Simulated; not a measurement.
A first try at a cohesive energy from free atoms of Ba and its free atoms, using the program's Python interface.

`ba.py`:
```python
from collections import Counter
from dataclasses import dataclass
import warnings

import dft as az
from ase import Atoms


@dataclass
class Options:
    cutoff: int = 450
    xc: str = "PBE"
    kspacing: float = 0.3
    smearing: str = "mp1"


opts = Options()


def counts(outcome):
    return Counter(site.symbol for site in outcome.lattice.sites)

UNPAIRED = {"Ba": 0}  # unpaired electrons of the free atoms


def solve(name, crystal):
    calc = (
        crystal.calculation()
        .basis(opts.cutoff)
        .functional(opts.xc)
        .kpoints(spacing=opts.kspacing)
        .occupations(opts.smearing)
    )
    if name.endswith(" atom"):
        calc = calc.kpoints(1, 1, 1).occupations("fermi_dirac", width=0.01)
        if UNPAIRED[name.split()[0]]:
            calc = calc.spin("collinear")
        return calc.run()
    calc = calc.relax(force_tolerance=0.02, max_steps=30, cell=True)
    return calc.run()

warnings.simplefilter("ignore", az.DeckWarning)

phases = {}
atoms = Atoms(
    ["Ba"],
    scaled_positions=[
        [0.0, 0.0, 0.0],
    ],
    cell=[
        [-2.5065, 2.5065, 2.5065],
        [2.5065, -2.5065, 2.5065],
        [2.5065, 2.5065, -2.5065],
    ],
    pbc=True,
)
ba = az.Crystal.from_ase(atoms)
phases["Ba"] = ba
for element, moment in UNPAIRED.items():
    phases[f"{element} atom"] = az.Lattice.orthorhombic(9.0, 9.5, 10.0).atom(element, (0.5, 0.5, 0.5), moment=moment or None)

done = {name: solve(name, crystal) for name, crystal in phases.items()}

print({element: round(done[f"{element} atom"].report["magnetization_mub"], 2) for element in UNPAIRED}, "muB on the free atoms")
solid = done["Ba"]
n = counts(solid)
binding = (sum(k * done[f"{e} atom"].report["energy_sigma0_ev"] for e, k in n.items()) - solid.report["energy_sigma0_ev"]) / sum(n.values())
print(f"cohesive energy {binding:.3f} eV/atom = {96.4853 * binding:.0f} kJ/mol of atoms (no zero-point energy)")
```

```console
$ python ba.py
Traceback (most recent call last):
  File "ba.py", line 62, in <module>
    done = {name: solve(name, crystal) for name, crystal in phases.items()}
                  ~~~~~^^^^^^^^^^^^^^^
  File "ba.py", line 32, in solve
    .occupations(opts.smearing)
     ~~~~~~~~~~~^^^^^^^^^^^^^^^
  ...
dft.errors.InputError: .occupations('mp1'): not one of fermi_dirac, gaussian, methfessel_paxton, cold, fixed, tetrahedron, tetrahedron_uncorrected, explicit  [scf.occupations.method]
$ echo $?
1
```
(Library frames cut from the traceback.)

What is wrong, and how is it mended?

The fault: the smearing's name isn't one that the program knows. Mended:

```diff
--- before
+++ after
@@ -13,3 +13,4 @@
     kspacing: float = 0.3
-    smearing: str = "mp1"
+    smearing: str = "fermi_dirac"
+    sigma: float = 0.02
 
@@ -31,3 +32,3 @@
         .kpoints(spacing=opts.kspacing)
-        .occupations(opts.smearing)
+        .occupations(opts.smearing, width=opts.sigma)
     )
```

The mended script runs so:

```console
$ python ba.py
{'Ba': 0.0} muB on the free atoms
cohesive energy 1.700 eV/atom = 164 kJ/mol of atoms (no zero-point energy)
```

Caveats:
- For the metals among these phases the mesh is modest: differences between phases can be off by up to 40 meV an atom.
- Of the deposited cell: the entry's cell lengths or inner coordinates differ somewhat from later room-temperature determinations.
- The cells come from databases of deposited and of computed structures, and not all need be stable phases.
- Free atoms in a box carry small image and symmetry errors, and spin-orbit coupling is left out.
- Hardware and time: 4.3 s on 1 thread of Arm Neoverse V2, with other jobs on the host, peak memory 0.6 GiB.
